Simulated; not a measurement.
# C₂H₄F₂OSi: single points with varied inputs, part 2 of 2

Gaussian basis; the settings change from run to run. Earlier steps stand in the parts before.

## Step 7: r2SCAN50/6-31G

Set apart from the defaults: finite nuclei, D4 dispersion.

Input file in.yaml:

```yaml
crystal:
  periodic: [false, false, false]
  atoms:
    - {symbol: F, position_ang: [-1.133244, -0.996061, 1.586270]}
    - {symbol: Si, position_ang: [0.126517, -1.311993, 0.656764]}
    - {symbol: C, position_ang: [0.295656, 0.152166, -0.518844]}
    - {symbol: F, position_ang: [1.467172, 0.110958, -1.225091]}
    - {symbol: C, position_ang: [-0.311272, 1.467965, -0.339783]}
    - {symbol: O, position_ang: [-0.805967, 0.512368, -1.281943]}
    - {symbol: H, position_ang: [1.332712, -1.420117, 1.506529]}
    - {symbol: H, position_ang: [-0.130705, -2.553777, -0.104055]}
    - {symbol: H, position_ang: [0.203933, 2.315345, -0.782515]}
    - {symbol: H, position_ang: [-0.961804, 1.671947, 0.505669]}
basis:
  gaussian: {orbitals: 6-31G, nuclear_model: gaussian}
hamiltonian: {xc: {name: r2SCAN50}, dispersion: d4}
output: {forces: true}
```

Started as:

```bash
> dft run in.yaml --threads 4 --pin off --events-out ev --progress --plain --max-ram 10444MiB
```

The program printed (excerpt; [...] marks lines left out):

```text
Functional definition: r2SCAN50
  name "r2SCAN50"
  cite "Bursch, Neugebauer, Ehlert & Grimme, J. Chem. Phys. 156, 134105 (2022) doi:10.1063/5.0086040"
  cite "Furness, Kaplan, Ning, Perdew & Sun, J. Phys. Chem. Lett. 11, 8208 (2020) doi:10.1021/acs.jpclett.0c02405"
  cite "Furness, Kaplan, Ning, Perdew & Sun, J. Phys. Chem. Lett. 11, 9248 (2020) doi:10.1021/acs.jpclett.0c03077"
  parent r2scan
[...]
747 factors; integrals over basis functions are off by at most 2.1e-4 eV
[...]
mean field -17484.46880311 eV, -642.5423771157 hartree, gradient 8.0e-5 eV, S^2 0.000000; 0 other end points of the search recorded, 0 dependent functions left out
[...]
reference -17484.46880825 eV, -642.5423773046 hartree; 28, 28 occupied and 38, 38 virtual orbitals, 747 factors
Total energy: -17484.53269812 eV, -642.5447252140 hartree
Atom 0 at    -1.133244    -0.996061     1.586270 Å, force    -2.435809     0.742629     1.749366 eV/Å
Atom 1 at     0.126517    -1.311993     0.656764 Å, force     2.442233    -0.933386    -1.642214 eV/Å
Atom 2 at     0.295656     0.152166    -0.518844 Å, force    -0.045887    -0.061134     0.947543 eV/Å
Atom 3 at     1.467172     0.110958    -1.225091 Å, force     0.848736    -0.068705    -0.382027 eV/Å
Atom 4 at    -0.311272     1.467965    -0.339783 Å, force     0.436624     1.199158     0.952907 eV/Å
Atom 5 at    -0.805967     0.512368    -1.281943 Å, force    -1.339361    -0.528455    -1.380116 eV/Å
Atom 6 at     1.332712    -1.420117     1.506529 Å, force     0.067782     0.054626     0.001634 eV/Å
Atom 7 at    -0.130705    -2.553777    -0.104055 Å, force    -0.004045     0.006494    -0.078372 eV/Å
Atom 8 at     0.203933     2.315345    -0.782515 Å, force    -0.240721    -0.316341     0.172091 eV/Å
Atom 9 at    -0.961804     1.671947     0.505669 Å, force     0.270450    -0.094886    -0.340812 eV/Å
Dipole moment:     0.291750     0.103542     0.300425 e Å
```

Run time: 1.2 s. Hardware: 4 threads of Intel Xeon Platinum 8559C, shared host.

Largest force 3.089 eV/Å, dipole 2.07 D.

## Step 8: wB97X/aug-cc-pVTZ

This run has multiplicity 3.

Changes to in.yaml since step 7:

```diff
@@ -14,4 +14,5 @@
 basis:
-  gaussian: {orbitals: 6-31G, nuclear_model: gaussian}
-hamiltonian: {xc: {name: r2SCAN50}, dispersion: d4}
+  gaussian: {orbitals: aug-cc-pVTZ}
+magnetization: {spin_polarized: true, initial_magnetization: 2}
+hamiltonian: {xc: {name: wB97X}}
 output: {forces: true}
```

The command is unchanged.

The program printed (excerpt; [...] marks lines left out):

```text
Functional definition: wB97X
  name "wB97X"
  cite "Chai & Head-Gordon, J. Chem. Phys. 128, 084106 (2008) doi:10.1063/1.2834918"
  cite "Becke, J. Chem. Phys. 107, 8554 (1997) doi:10.1063/1.475007"
[...]
  # The coefficients of nought are those of the uniform gas.
[...]
      + exact_x_lr(omega)
[...]
      + integral(e_c_pw_opposite_spin*poly(b97_u_opposite, 1, cos1, cos2, cos3, cos4))
1618 factors; their error is unknown
515 factors; integrals over basis functions are off by at most 1.4e-5 eV
[...]
mean field -17492.38008290 eV, -642.8331112854 hartree, gradient 3.7e-5 eV, S^2 2.005987; 6 other end points of the search recorded, 0 dependent functions left out
[...]
reference -17492.38007553 eV, -642.8331110145 hartree; 29, 27 occupied and 343, 345 virtual orbitals, 1618 factors
Total energy: -17492.38007553 eV, -642.8331110145 hartree
Atom 0 at    -1.133244    -0.996061     1.586270 Å, force    -1.291765     0.522171     0.725524 eV/Å
Atom 1 at     0.126517    -1.311993     0.656764 Å, force     1.644462    -2.573288     0.752200 eV/Å
Atom 2 at     0.295656     0.152166    -0.518844 Å, force    -0.695548     0.065894    -1.892049 eV/Å
Atom 3 at     1.467172     0.110958    -1.225091 Å, force    -0.133657     0.241449    -0.057745 eV/Å
Atom 4 at    -0.311272     1.467965    -0.339783 Å, force    -0.360409     1.666841     0.935402 eV/Å
Atom 5 at    -0.805967     0.512368    -1.281943 Å, force     1.488494    -0.564341    -0.026557 eV/Å
Atom 6 at     1.332712    -1.420117     1.506529 Å, force    -0.073583     0.496428    -0.001984 eV/Å
Atom 7 at    -0.130705    -2.553777    -0.104055 Å, force    -0.523159     0.238947    -0.231079 eV/Å
Atom 8 at     0.203933     2.315345    -0.782515 Å, force    -0.392068     0.193327    -0.336121 eV/Å
Atom 9 at    -0.961804     1.671947     0.505669 Å, force     0.337232    -0.287429     0.132409 eV/Å
Dipole moment:    -0.082386     0.913508    -0.210928 e Å
```

Run time: 71 s. Hardware: 4 threads of Intel Xeon Platinum 8559C, shared host; peak memory 2.9 GiB.

Largest force 3.145 eV/Å, dipole 4.52 D, ⟨S²⟩ 2.006.

## Step 9: SVWN5/aug-cc-pVTZ

This run has multiplicity 3, restricted open-shell orbitals.

Changes to in.yaml since step 8:

```diff
@@ -15,4 +15,4 @@
   gaussian: {orbitals: aug-cc-pVTZ}
-magnetization: {spin_polarized: true, initial_magnetization: 2}
-hamiltonian: {xc: {name: wB97X}}
+magnetization: {spin_polarized: false, initial_magnetization: 2}
+hamiltonian: {xc: {name: SVWN5}}
 output: {forces: true}
```

Same command.

The program printed (excerpt; [...] marks lines left out):

```text
Functional definition: SVWN5
  name "SVWN5"
  cite "Dirac, Proc. Camb. Phil. Soc. 26, 376 (1930) doi:10.1017/S0305004100016108"
  cite "Slater, Phys. Rev. 81, 385 (1951) doi:10.1103/PhysRev.81.385"
  cite "Vosko, Wilk & Nusair, Can. J. Phys. 58, 1200 (1980) doi:10.1139/p80-159"
[...]
1615 factors; their error is unknown
[...]
mean field -17396.23568155 eV, -639.2998697049 hartree, gradient 7.3e-6 eV, S^2 2.000000; 12 other end points of the search recorded, 0 dependent functions left out
[...]
reference -17396.23575183 eV, -639.2998722875 hartree; 29, 27 occupied and 343, 345 virtual orbitals, 1615 factors
Total energy: -17396.23575183 eV, -639.2998722875 hartree
Atom 0 at    -1.133244    -0.996061     1.586270 Å, force    -1.149486     0.466971     0.626794 eV/Å
Atom 1 at     0.126517    -1.311993     0.656764 Å, force     1.258410    -1.333541     0.590696 eV/Å
Atom 2 at     0.295656     0.152166    -0.518844 Å, force    -0.441716    -0.642500    -0.970367 eV/Å
Atom 3 at     1.467172     0.110958    -1.225091 Å, force    -0.110438     0.292493    -0.003185 eV/Å
Atom 4 at    -0.311272     1.467965    -0.339783 Å, force    -0.086828     0.877620     0.698073 eV/Å
Atom 5 at    -0.805967     0.512368    -1.281943 Å, force     0.899106    -0.256232    -0.439004 eV/Å
Atom 6 at     1.332712    -1.420117     1.506529 Å, force     0.192355     0.359139     0.102856 eV/Å
Atom 7 at    -0.130705    -2.553777    -0.104055 Å, force    -0.440274    -0.123546    -0.520220 eV/Å
Atom 8 at     0.203933     2.315345    -0.782515 Å, force    -0.212868     0.545465    -0.603743 eV/Å
Atom 9 at    -0.961804     1.671947     0.505669 Å, force     0.091740    -0.185870     0.518099 eV/Å
Dipole moment:    -0.008144     0.704954    -0.175099 e Å
```

Wall time 20 s (4 threads of Intel Xeon Platinum 8559C, shared host); peak memory 1.3 GiB.

Largest force 1.926 eV/Å, dipole 3.49 D.

## Step 10: PBE0/6-31G*

This run has D3(BJ) dispersion.

Changes to in.yaml since step 9:

```diff
@@ -14,5 +14,4 @@
 basis:
-  gaussian: {orbitals: aug-cc-pVTZ}
-magnetization: {spin_polarized: false, initial_magnetization: 2}
-hamiltonian: {xc: {name: SVWN5}}
+  gaussian: {orbitals: "6-31G*"}
+hamiltonian: {xc: {name: PBE0}, dispersion: d3bj}
 output: {forces: true}
```

Launched as before.

The program printed (excerpt; [...] marks lines left out):

```text
Functional definition: PBE0
  name "PBE0"
  cite "Adamo & Barone, J. Chem. Phys. 110, 6158 (1999) doi:10.1063/1.478522"
  cite "Perdew, Burke & Ernzerhof, Phys. Rev. Lett. 77, 3865 (1996) doi:10.1103/PhysRevLett.77.3865"
  parent pbe
[...]
960 factors; integrals over basis functions are off by at most 9.5e-4 eV
[...]
mean field -17483.87991460 eV, -642.5207358622 hartree, gradient 2.7e-5 eV, S^2 0.000000; 0 other end points of the search recorded, 0 dependent functions left out
[...]
reference -17483.87993695 eV, -642.5207366835 hartree; 28, 28 occupied and 74, 74 virtual orbitals, 960 factors
Total energy: -17484.04482418 eV, -642.5267961773 hartree
Atom 0 at    -1.133244    -0.996061     1.586270 Å, force    -0.380161     0.131802     0.262799 eV/Å
Atom 1 at     0.126517    -1.311993     0.656764 Å, force     0.226141    -0.057749    -0.180512 eV/Å
Atom 2 at     0.295656     0.152166    -0.518844 Å, force     0.133789    -0.145711    -0.002392 eV/Å
Atom 3 at     1.467172     0.110958    -1.225091 Å, force     0.076520    -0.023844     0.006016 eV/Å
Atom 4 at    -0.311272     1.467965    -0.339783 Å, force     0.023853     0.084614     0.056672 eV/Å
Atom 5 at    -0.805967     0.512368    -1.281943 Å, force    -0.167502    -0.043945    -0.094804 eV/Å
Atom 6 at     1.332712    -1.420117     1.506529 Å, force     0.102944    -0.010559     0.001718 eV/Å
Atom 7 at    -0.130705    -2.553777    -0.104055 Å, force     0.034325    -0.053482    -0.079831 eV/Å
Atom 8 at     0.203933     2.315345    -0.782515 Å, force     0.016985     0.086390    -0.031258 eV/Å
Atom 9 at    -0.961804     1.671947     0.505669 Å, force    -0.066895     0.032485     0.061592 eV/Å
Dipole moment:     0.166665     0.103613     0.245379 e Å
```

Run time: 0.95 s. Hardware: 4 threads of Intel Xeon Platinum 8559C, shared host.

Largest force 0.481 eV/Å, dipole 1.51 D.

## Step 11: All runs side by side

| level | charge | multiplicity | geometry | functions | energy (eV) | time |
| --- | --- | --- | --- | --- | --- | --- |
| SPW92/ANO-RCC-VTZP | 0 | 1 | relaxed | 240 | -17425.669 | 2.6 s |
| PBE/aug-pcseg-2 | 0 | 1 | shaken | 372 | -17482.196 | 4.2 s |
| wB97X-V/aug-cc-pVDZ | 0 | 3 | relaxed, point charge | 178 | -17487.596 | 2.4 min |
| r2SCAN0/6-31++G** | 0 | 1 | relaxed, point charge | 142 | -17491.313 | 1.8 s |
| RPBE/6-31G | 0 | 1 | shaken | 66 | -17491.070 | 0.45 s |
| r2SCAN50/6-31G | 0 | 1 | relaxed | 66 | -17484.533 | 1.2 s |
| wB97X/aug-cc-pVTZ | 0 | 3 | relaxed | 372 | -17492.380 | 71 s |
| SVWN5/aug-cc-pVTZ | 0 | 3 | relaxed | 372 | -17396.236 | 20 s |
| PBE0/6-31G* | 0 | 1 | relaxed | 102 | -17484.045 | 0.95 s |

## Step 12: Outcome

The summary covers parts 1 to 2.

| quantity | value |
| --- | --- |
| runs | 9 |
| quickest | RPBE/6-31G, 0.45 s |
| slowest | wB97X-V/aug-cc-pVDZ, 2.4 min |
| spread of total energies, same state and geometry | 58.9 eV |
| dipole, same state and geometry | 1.42 to 2.07 D |

In words: wB97X-V/aug-cc-pVDZ took 313 times as long as RPBE/6-31G. The jobs differ in tasks and options as well as level. Some of these runs are scalar-relativistic and others not, which shifts the totals of all-electron atoms past neon by several eV an atom and more; core potentials, where a basis has them, take the core out of the total altogether. At the PBE0-D4/def2-TZVP geometry and in the same state, the sound runs without point charges leave forces up to 3.09 eV/Å (r2SCAN50/6-31G), against 25.0 eV/Å where the atoms were moved. At that geometry and state the dipole changes by 46 % between the lowest and highest value.
